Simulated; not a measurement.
**The first electron to leave Ti⁵⁺**

Aim: remove one electron from each of the outer sub-shells of Ti⁵⁺ ([Ne] 3s2 3p5) in turn, let the ion relax, and find the cheapest removal. The parent's configuration is the lowest that an earlier search found at this level.

Method: scalar-relativistic Kohn-Sham, r2SCAN, spin-polarised, spherical densities, finite nucleus; open shells are filled with parallel spins first. Code: a radial shooting solver on a logarithmic mesh, Libxc functionals.

5 further runs of the same task are left out: 5 set aside as unsound or not needed.

## 1. The atom as given

```
element            : titanium (Z = 22)
charge             : +5
electrons          : 17
configuration      : [Ne] 3s2 3p5
nuclear rms radius : 3.5921 fm
```

Outer shells as boxes (Hund's rule):

Ti⁵⁺
```
[Ne] core
3s [↑↓]
3p [↑↓][↑↓][↑ ]
```

In the logs a row gives level, spin channel, occupation and eigenvalue; Etot, Ekin, Encl (electron-nucleus), Eh (Hartree) and Exc are energies, all in hartree; err is the last residual, it the number of iterations.

## 2. The parent, Ti⁵⁺

The parent was computed earlier with the same settings: E = -846.769577 hartree. Its outer levels (eV):

```csv
level,occupation,energy (eV)
2s up,1,-625.95
2s down,1,-625.71
2p up,3,-531.06
2p down,3,-530.47
3s up,1,-138.22
3s down,1,-135.91
3p up,3,-112.12
3p down,2,-109.87
```

## 3. Remove 3p: [Ne] 3s2 3p4

Input:

```text
Z 22
configuration [Ne] 3s2 3p4
relativity scalar-relativistic
functional r2scan,r2scan
spin polarised
nucleus finite rms 3.5921 fm
c 137.035999084
```

What it wrote:

```text
1s      1   1.0000        -183.77252792
2s      1   1.0000         -24.01823426
2p      1   3.0000         -20.54612755
3s      1   1.0000          -5.93469618
3p      1   3.0000          -4.96057907
1s      2   1.0000        -183.72470468
2s      2   1.0000         -23.99733684
2p      2   3.0000         -20.49842084
3s      2   1.0000          -5.74149911
3p      2   1.0000          -4.77214629
Etot -842.3661027741989
Ekin 849.7533220403058
Encl -1939.9771145735165
Eh 286.92769159307596
Exc -39.07000183406417
err 1.683389655474516e-06
it 12
```

E − E(parent) = 119.82 eV.

## 4. Remove 3s: [Ne] 3s1 3p5

Settings, as their differences from step 3:

```diff
@@ -1,3 +1,3 @@
 Z 22
-configuration [Ne] 3s2 3p4
+configuration [Ne] 3s1 3p5
 relativity scalar-relativistic
```

What it wrote:

```text
1s      1   1.0000        -183.78708263
2s      1   1.0000         -24.04201454
2p      1   3.0000         -20.56430998
3s      1   1.0000          -5.95048006
3p      1   3.0000          -4.97473107
1s      2   1.0000        -183.74330137
2s      2   1.0000         -24.01670949
2p      2   3.0000         -20.52172422
3s      2   0.0000          -5.74116000
3p      2   2.0000          -4.78047903
Etot -841.4003791614872
Ekin 848.7446107267564
Encl -1937.8170044010537
Eh 286.6532758166612
Exc -38.981261303850985
err 1.3501734687525955e-06
it 12
```

E − E(parent) = 146.10 eV.

## 5. Remove 2p: [He] 2s2 2p5 3s2 3p5

Settings, as their differences from step 4:

```diff
@@ -1,3 +1,3 @@
 Z 22
-configuration [Ne] 3s1 3p5
+configuration [He] 2s2 2p5 3s2 3p5
 relativity scalar-relativistic
```

What it wrote:

```text
1s      1   1.0000        -185.95302985
2s      1   1.0000         -25.32169010
2p      1   3.0000         -22.01616052
3s      1   1.0000          -6.14375225
3p      1   3.0000          -5.16996317
1s      2   1.0000        -185.76739953
2s      2   1.0000         -25.05478564
2p      2   2.0000         -21.68097939
3s      2   1.0000          -6.03449741
3p      2   2.0000          -5.05555811
Etot -826.1916648407814
Ekin 833.535952454399
Encl -1893.0735075842676
Eh 270.79190927848384
Exc -37.44601898939668
err 5.259602733699565e-07
it 15
```

E − E(parent) = 559.95 eV.

## 6. Remove 2s: [He] 2s1 2p6 3s2 3p5

Input:

```text
Z 22
configuration [He] 2s1 2p6 3s2 3p5
relativity scalar-relativistic
functional r2scan,r2scan
spin polarised
nucleus finite rms 3.5921 fm
c 137.035999084
```

What it wrote:

```text
1s      1   1.0000        -185.60402945
2s      1   1.0000         -25.21212268
2p      1   3.0000         -21.82654467
3s      1   1.0000          -6.13249429
3p      1   3.0000          -5.15215196
1s      2   1.0000        -185.44643709
2s      2   0.0000         -24.87054061
2p      2   3.0000         -21.53950142
3s      2   1.0000          -6.03087254
3p      2   2.0000          -5.05676297
Etot -822.8381221686883
Ekin 829.945104810203
Encl -1888.1058376305127
Eh 272.7582624900967
Exc -37.435651838475316
err 6.758586356647108e-07
it 15
```

E − E(parent) = 651.21 eV.

## 7. Results

```
     case   final configuration  Δ-SCF (eV)  −ε of the level emptied (eV)
remove 3p          [Ne] 3s2 3p4      119.82                        109.87
remove 3s          [Ne] 3s1 3p5      146.10                        135.91
remove 2p  [He] 2s2 2p5 3s2 3p5      559.95                        530.47
remove 2s  [He] 2s1 2p6 3s2 3p5      651.21                        625.71
```

In words: The 3p electron leaves first, at 119.82 eV; the next cheapest, 3s, costs 146.10 eV. 3p is also the highest occupied level of the parent. NIST lists 119.53 eV (semi-empirical), between the same two configurations. Open shells are spherical and high-spin; term and fine-structure splittings are not resolved.

Time and hardware: 5 timed runs behind this took 0.1 to 0.14 s of wall time each (median 0.11 s), on one thread (processor not recorded).
